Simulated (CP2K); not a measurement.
Runs of CP2K 2026.2 on MgAl2C2. Symmetry: P-3m1, No. 164, trigonal system. Conventional cell: a = 3.377 Å, b = 3.377 Å, c = 5.817 Å, α = 90.00°, β = 90.00°, γ = 120.00°. Around Al (site symmetry 3m) lie 4 C at 2.06 to 2.08 Å. Mg (site symmetry -3m) has 6 C at 2.49 Å as nearest neighbours. C (site symmetry 3m) has 4 Al at 2.06 to 2.08 Å as nearest neighbours. 

| level | cutoff radius of the dispersion sum (A) | gap on the mesh (eV) | pressure (GPa) |
| --- | --- | --- | --- |
| BLYP+D3(BJ) | 20 | 2.07 | (b) |
| BLYP | - | 2.07 | 4.0 |
| BLYP+D3 | 20 | 2.07 | -2.4 |
| BLYP+D3(BJ)+ATM | 20 | 2.07 | (a) |
| BLYP+D2 | 20 | 2.07 | -0.8 |

Alike in all rows: task single point; potentials or basis GTH_POTENTIALS Al GTH-BLYP-q3, Mg GTH-BLYP-q10, C GTH-BLYP-q4; DZVP-MOLOPT-PBE-GTH basis; no spin polarisation; cell as given; k mesh 9 × 9 × 5; smearing fermi-dirac 0.05 eV.

**Question.** Fill in the values left out.

**Answer.** (a) -5.0; (b) -5.5.

Run times: 5 timed runs behind this (inputs of 5 atoms) took 91 s to 2.4 min of wall time each (median 92 s), on one thread of Arm Neoverse V2. For example: BLYP single point, 91 s; BLYP+D3(BJ) single point, 92 s. This isn't a like-for-like benchmark. The hosts were shared with other jobs, which can slow a run.
